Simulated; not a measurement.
# CH9BSSi2: single points with varied inputs, part 2 of 2

Gaussian basis; the settings change from run to run. The steps go on from the part before.

## Step 6: revPBE0/STO-3G

This run has charge -1, multiplicity 2, coordinates scaled by 1.05, a point charge of 0.50 e beside it, D3(BJ) with three-body dispersion, the search for lower states set to off.

The input, in.yaml:

```yaml
crystal:
  periodic: [false, false, false]
  atoms:
    - {symbol: B, position_ang: [-1.592740, 2.306809, 1.361917]}
    - {symbol: Si, position_ang: [-1.267572, 0.572687, 0.202439]}
    - {symbol: C, position_ang: [0.089659, -0.670374, 0.935899]}
    - {symbol: S, position_ang: [0.346371, -2.225856, -0.158785]}
    - {symbol: Si, position_ang: [1.829434, -1.456252, -1.637918]}
    - {symbol: H, position_ang: [-2.528322, 3.088002, 1.057102]}
    - {symbol: H, position_ang: [-0.878351, 2.626824, 2.344726]}
    - {symbol: H, position_ang: [-2.606068, -0.215331, 0.014874]}
    - {symbol: H, position_ang: [-0.800559, 1.056961, -1.213786]}
    - {symbol: H, position_ang: [1.094845, -0.147269, 1.118245]}
    - {symbol: H, position_ang: [-0.259100, -1.067163, 1.954703]}
    - {symbol: H, position_ang: [1.251126, -0.335275, -2.556576]}
    - {symbol: H, position_ang: [3.074396, -0.875552, -0.892748]}
    - {symbol: H, position_ang: [2.233440, -2.688767, -2.499957]}
basis:
  gaussian: {orbitals: STO-3G, point_charges: [{charge: 0.50, position_ang: [7.664, 0.283, 0.614]}]}
total_charge: -1
magnetization: {spin_polarized: true, initial_magnetization: 1}
hamiltonian: {xc: {name: revPBE0}, dispersion: d3bjatm}
scf: {lower_state_search: off}
output: {forces: true}
```

The run is started by

```bash
dft run in.yaml --threads 4 --pin off --events-out ev --progress --plain --max-ram 10444MiB
```

The program printed (excerpt; [...] marks lines left out):

```text
Functional definition: revPBE0
  name "revPBE0"
  cite "Zhang & Yang, Phys. Rev. Lett. 80, 890 (1998) doi:10.1103/PhysRevLett.80.890"
  cite "Adamo & Barone, J. Chem. Phys. 110, 6158 (1999) doi:10.1063/1.478522"
  cite "Perdew, Burke & Ernzerhof, Phys. Rev. Lett. 77, 3865 (1996) doi:10.1103/PhysRevLett.77.3865"
[...]
550 factors; integrals over basis functions are off by at most 7.2e-5 eV
[...]
mean field -28118.34128944 eV, -1033.3299830905 hartree, gradient 6.8e-6 eV, S^2 0.757340; 0 other end points of the search recorded, 0 dependent functions left out
[...]
reference -28118.34131491 eV, -1033.3299840266 hartree; 33, 32 occupied and 13, 14 virtual orbitals, 550 factors
Total energy: -28119.08089305 eV, -1033.3571630219 hartree
Atom 0 at    -1.592740     2.306809     1.361917 Å, force     0.126610    -0.117456     0.100699 eV/Å
[...]
Atom 6 at    -0.878351     2.626824     2.344726 Å, force    -1.004889    -0.781436    -1.660877 eV/Å
Atom 7 at    -2.606068    -0.215331     0.014874 Å, force     2.094859     0.493493    -0.222389 eV/Å
Atom 8 at    -0.800559     1.056961    -1.213786 Å, force    -0.487535    -1.533742     1.473889 eV/Å
Atom 9 at     1.094845    -0.147269     1.118245 Å, force    -1.364815    -0.814424    -0.292538 eV/Å
Atom 10 at    -0.259100    -1.067163     1.954703 Å, force     0.525427     0.497671    -1.499213 eV/Å
Atom 11 at     1.251126    -0.335275    -2.556576 Å, force     0.993748    -1.669812     1.253056 eV/Å
Atom 12 at     3.074396    -0.875552    -0.892748 Å, force    -1.655671    -0.880577    -1.253054 eV/Å
Atom 13 at     2.233440    -2.688767    -2.499957 Å, force    -0.390000     1.920574     1.171097 eV/Å
Dipole moment:     1.423236    -2.083844    -1.079362 e Å
Checks for a lower state left out: stability, starts, cluster_reference, orbital_swaps, neighbouring_geometries, increment
```

It took 0.75 s on 4 threads of Arm Neoverse V2, shared host.

Largest force 3.245 eV/Å, ⟨S²⟩ 0.757.

## Step 7: HSE06/6-31G

Options: density fitting with def2-universal-jkfit, D3(BJ) with three-body dispersion, relativity set to scalar.

The input, in.yaml:

```yaml
crystal:
  periodic: [false, false, false]
  atoms:
    - {symbol: B, position_ang: [-1.516896, 2.196961, 1.297064]}
    - {symbol: Si, position_ang: [-1.207212, 0.545416, 0.192799]}
    - {symbol: C, position_ang: [0.085390, -0.638451, 0.891332]}
    - {symbol: S, position_ang: [0.329877, -2.119862, -0.151224]}
    - {symbol: Si, position_ang: [1.742318, -1.386907, -1.559922]}
    - {symbol: H, position_ang: [-2.407926, 2.940954, 1.006764]}
    - {symbol: H, position_ang: [-0.836525, 2.501738, 2.233072]}
    - {symbol: H, position_ang: [-2.481969, -0.205077, 0.014166]}
    - {symbol: H, position_ang: [-0.762437, 1.006629, -1.155987]}
    - {symbol: H, position_ang: [1.042709, -0.140256, 1.064995]}
    - {symbol: H, position_ang: [-0.246762, -1.016346, 1.861622]}
    - {symbol: H, position_ang: [1.191548, -0.319310, -2.434835]}
    - {symbol: H, position_ang: [2.927996, -0.833859, -0.850236]}
    - {symbol: H, position_ang: [2.127086, -2.560731, -2.380911]}
basis:
  gaussian: {orbitals: 6-31G, fitting: {mean_field: def2-universal-jkfit}}
hamiltonian: {xc: {name: HSE06}, dispersion: d3bjatm, pseudopotentials: {relativity: scalar}}
output: {forces: true}
```

The command is unchanged.

The program printed (excerpt; [...] marks lines left out):

```text
Functional definition: HSE06
  name "HSE06"
  cite "Heyd, Scuseria & Ernzerhof, J. Chem. Phys. 118, 8207 (2003) doi:10.1063/1.1564060"
  cite "Krukau, Vydrov, Izmaylov & Scuseria, J. Chem. Phys. 125, 224106 (2006) doi:10.1063/1.2404663"
  cite "Heyd & Scuseria, J. Chem. Phys. 120, 7274 (2004) doi:10.1063/1.1668634"
  cite "Ernzerhof & Perdew, J. Chem. Phys. 109, 3313 (1998) doi:10.1063/1.476928"
  cite "Perdew, Burke & Ernzerhof, Phys. Rev. Lett. 77, 3865 (1996) doi:10.1103/PhysRevLett.77.3865"
  parent pbe
[...]
  # The whole range is PBE's own exchange, as in plane waves. The composition of these papers is wPBEh.
[...]
696 factors; integrals over basis functions are off by at most 7.6e-2 eV
696 factors; integrals over basis functions are off by at most 1.8e-7 eV
[...]
Atom 4 at     1.742318    -1.386907    -1.559922 Å, force     0.875621     0.342106    -0.940400 eV/Å
Atom 5 at    -2.407926     2.940954     1.006764 Å, force    -0.035267     0.020906    -0.006434 eV/Å
Atom 6 at    -0.836525     2.501738     2.233072 Å, force     0.031869    -0.018454     0.027031 eV/Å
Atom 7 at    -2.481969    -0.205077     0.014166 Å, force    -0.236149    -0.151073    -0.068201 eV/Å
Atom 8 at    -0.762437     1.006629    -1.155987 Å, force     0.086489     0.052974    -0.299615 eV/Å
Atom 9 at     1.042709    -0.140256     1.064995 Å, force     0.048740     0.084540     0.060529 eV/Å
Atom 10 at    -0.246762    -1.016346     1.861622 Å, force    -0.023412     0.033426     0.043244 eV/Å
Atom 11 at     1.191548    -0.319310    -2.434835 Å, force    -0.110007     0.215263    -0.184250 eV/Å
Atom 12 at     2.927996    -0.833859    -0.850236 Å, force     0.245686     0.109965     0.131004 eV/Å
Atom 13 at     2.127086    -2.560731    -2.380911 Å, force     0.095230    -0.179720    -0.160675 eV/Å
Dipole moment:     0.146111     0.380997     0.100586 e Å
```

It took 1.1 s on 4 threads of Arm Neoverse V2, shared host.

Largest force 1.835 eV/Å, dipole 2.02 D.

## Step 8: BHLYP/aug-pcseg-2

Set apart from the defaults: high accuracy.

Changes to in.yaml since step 7:

```diff
@@ -18,4 +18,5 @@
 basis:
-  gaussian: {orbitals: 6-31G, fitting: {mean_field: def2-universal-jkfit}}
-hamiltonian: {xc: {name: HSE06}, dispersion: d3bjatm, pseudopotentials: {relativity: scalar}}
+  gaussian: {orbitals: aug-pcseg-2}
+hamiltonian: {xc: {name: BHLYP}}
+accuracy: high
 output: {forces: true}
```

Launched as before.

The program printed (excerpt; [...] marks lines left out):

```text
Functional definition: BHLYP
  name "BHLYP"
  cite "Becke, J. Chem. Phys. 98, 1372 (1993) doi:10.1063/1.464304"
  cite "Becke, Phys. Rev. A 38, 3098 (1988) doi:10.1103/PhysRevA.38.3098"
  cite "Lee, Yang & Parr, Phys. Rev. B 37, 785 (1988) doi:10.1103/PhysRevB.37.785"
[...]
6782 factors; integrals over basis functions are off by at most 3.9e-9 eV
[...]
mean field -28450.77619220 eV, -1045.5467404345 hartree, gradient 2.8e-8 eV, S^2 0.000000; 0 other end points of the search recorded, 0 dependent functions left out
[...]
reference -28450.77623648 eV, -1045.5467420621 hartree; 32, 32 occupied and 417, 417 virtual orbitals, 6782 factors
Total energy: -28450.77623648 eV, -1045.5467420621 hartree
Atom 0 at    -1.516896     2.196961     1.297064 Å, force    -0.052252     0.255165     0.179471 eV/Å
[...]
Atom 4 at     1.742318    -1.386907    -1.559922 Å, force     0.224748     0.015982    -0.234079 eV/Å
Atom 5 at    -2.407926     2.940954     1.006764 Å, force     0.215615    -0.174693     0.073439 eV/Å
Atom 6 at    -0.836525     2.501738     2.233072 Å, force    -0.166560    -0.065468    -0.221557 eV/Å
Atom 7 at    -2.481969    -0.205077     0.014166 Å, force     0.222232     0.126130     0.046012 eV/Å
Atom 8 at    -0.762437     1.006629    -1.155987 Å, force    -0.073692    -0.086743     0.242061 eV/Å
Atom 9 at     1.042709    -0.140256     1.064995 Å, force    -0.297853    -0.164690    -0.045245 eV/Å
Atom 10 at    -0.246762    -1.016346     1.861622 Å, force     0.112636     0.127537    -0.294679 eV/Å
Atom 11 at     1.191548    -0.319310    -2.434835 Å, force     0.104782    -0.209732     0.173141 eV/Å
Atom 12 at     2.927996    -0.833859    -0.850236 Å, force    -0.223223    -0.102237    -0.129057 eV/Å
Atom 13 at     2.127086    -2.560731    -2.380911 Å, force    -0.060661     0.222479     0.143627 eV/Å
Dipole moment:     0.069069     0.274934     0.167944 e Å
```

Run time: 87 s. Hardware: 4 threads of Arm Neoverse V2, shared host; peak memory 8.1 GiB.

Largest force 0.369 eV/Å, dipole 1.58 D.

## Step 9: RPA/pcseg-2

Set apart from the defaults: a grid of angular degree 23.

Changes to in.yaml since step 8:

```diff
@@ -18,5 +18,4 @@
 basis:
-  gaussian: {orbitals: aug-pcseg-2}
-hamiltonian: {xc: {name: BHLYP}}
-accuracy: high
-output: {forces: true}
+  gaussian: {orbitals: pcseg-2, final_grid: {core_spheres: 8, valence_spheres: 7, degree: 23}}
+hamiltonian: {xc: {name: PBE}}
+correlation: {method: rpa}
```

The command is unchanged.

The program printed (excerpt; [...] marks lines left out):

```text
Functional definition: PBE
  name "PBE"
  cite "Perdew, Burke & Ernzerhof, Phys. Rev. Lett. 77, 3865 (1996) doi:10.1103/PhysRevLett.77.3865"
  parent pbe
[...]
1704 factors; integrals over basis functions are off by at most 1.1e-3 eV
[...]
mean field -28436.00838190 eV, -1045.0040334161 hartree, gradient 5.3e-6 eV, S^2 0.000000; 0 other end points of the search recorded, 0 dependent functions left out
17 core orbitals not correlated: weight in the atoms' cores, before any rotation towards them, 1.000 or more for the frozen orbitals, at most 0.000 for the correlated occupied ones
reference -28385.71302347 eV, -1043.1557130852 hartree; 15, 15 occupied and 256, 256 virtual orbitals, 1704 factors
Total energy: -28420.28919606 eV, -1044.4263639912 hartree
```

It took 4.6 s on 4 threads of Arm Neoverse V2, shared host.

## Step 10: r2SCAN/def2-SVPD

This run has charge -1, multiplicity 2, coordinates scaled by 1.12, D4 dispersion.

The input, in.yaml:

```yaml
crystal:
  periodic: [false, false, false]
  atoms:
    - {symbol: B, position_ang: [-1.698923, 2.460596, 1.452712]}
    - {symbol: Si, position_ang: [-1.352077, 0.610866, 0.215935]}
    - {symbol: C, position_ang: [0.095636, -0.715065, 0.998292]}
    - {symbol: S, position_ang: [0.369462, -2.374246, -0.169370]}
    - {symbol: Si, position_ang: [1.951396, -1.553335, -1.747112]}
    - {symbol: H, position_ang: [-2.696877, 3.293868, 1.127575]}
    - {symbol: H, position_ang: [-0.936908, 2.801946, 2.501041]}
    - {symbol: H, position_ang: [-2.779805, -0.229687, 0.015865]}
    - {symbol: H, position_ang: [-0.853930, 1.127425, -1.294705]}
    - {symbol: H, position_ang: [1.167834, -0.157087, 1.192795]}
    - {symbol: H, position_ang: [-0.276373, -1.138308, 2.085016]}
    - {symbol: H, position_ang: [1.334534, -0.357627, -2.727015]}
    - {symbol: H, position_ang: [3.279356, -0.933922, -0.952265]}
    - {symbol: H, position_ang: [2.382336, -2.868019, -2.666620]}
basis:
  gaussian: {orbitals: def2-SVPD}
total_charge: -1
magnetization: {spin_polarized: true, initial_magnetization: 1}
hamiltonian: {xc: {name: r2SCAN}, dispersion: d4}
```

The command is unchanged.

The program printed (excerpt; [...] marks lines left out):

```text
Functional definition: r2SCAN
  name "r2SCAN"
  cite "Furness, Kaplan, Ning, Perdew & Sun, J. Phys. Chem. Lett. 11, 8208 (2020) doi:10.1021/acs.jpclett.0c02405"
  cite "Furness, Kaplan, Ning, Perdew & Sun, J. Phys. Chem. Lett. 11, 9248 (2020) doi:10.1021/acs.jpclett.0c03077"
  parent r2scan
[...]
1630 factors; their error is unknown
[...]
mean field -28435.20565954 eV, -1044.9745339134 hartree, gradient 9.4e-6 eV, S^2 0.759297; 5 other end points of the search recorded, 0 dependent functions left out
reference -28435.20569022 eV, -1044.9745350408 hartree; 33, 32 occupied and 154, 155 virtual orbitals, 1630 factors
Total energy: -28435.31561474 eV, -1044.9785746926 hartree
```

Wall time 16 s (4 threads of Arm Neoverse V2, shared host).

⟨S²⟩ 0.759.

## Step 11: All runs side by side

```
            level  charge  multiplicity              geometry  functions  energy (eV)    time
 wB97/aug-cc-pVDZ       0             1               relaxed        208   -28448.921    16 s
   RPA/cc-pVTZ-DK       0             1                shaken        288   -28475.917   5.5 s
     revPBE/6-31G       0             1                shaken         75   -28438.120   1.1 s
 r2SCAN/def2-SVPD       0             1               relaxed        187   -28437.081   3.6 s
   revPBE0/STO-3G      -1             2  scaled, point charge         46   -28119.081  0.75 s
      HSE06/6-31G       0             1               relaxed         75   -28488.440   1.1 s
BHLYP/aug-pcseg-2       0             1               relaxed        449   -28450.776    87 s
      RPA/pcseg-2       0             1               relaxed        288   -28420.289   4.6 s
 r2SCAN/def2-SVPD      -1             2                scaled        187   -28435.316    16 s
```

## Step 12: Summary of results

The summary covers parts 1 to 2.

```
                                         quantity                    value
                                             runs                        9
                                         quickest   revPBE0/STO-3G, 0.75 s
                                          slowest  BHLYP/aug-pcseg-2, 87 s
spread of total energies, same state and geometry                  68.2 eV
                  dipole, same state and geometry           1.58 to 2.02 D
```

BHLYP/aug-pcseg-2 took 115 times as long as revPBE0/STO-3G. The jobs differ in tasks and options as well as level. The totals spread over 68 eV; they can't be compared across methods or bases. Some of these runs are scalar-relativistic and others not, which shifts the totals of all-electron atoms past neon by eV; core potentials, where a basis has them, take the core out of the total altogether. At the PBE0-D4/def2-TZVP geometry and in the same state, runs without warnings or point charges leave forces up to 1.84 eV/Å (HSE06/6-31G), against 11.3 eV/Å where the atoms were moved. At that geometry and state the dipole changes by 28 % between the lowest and highest value.
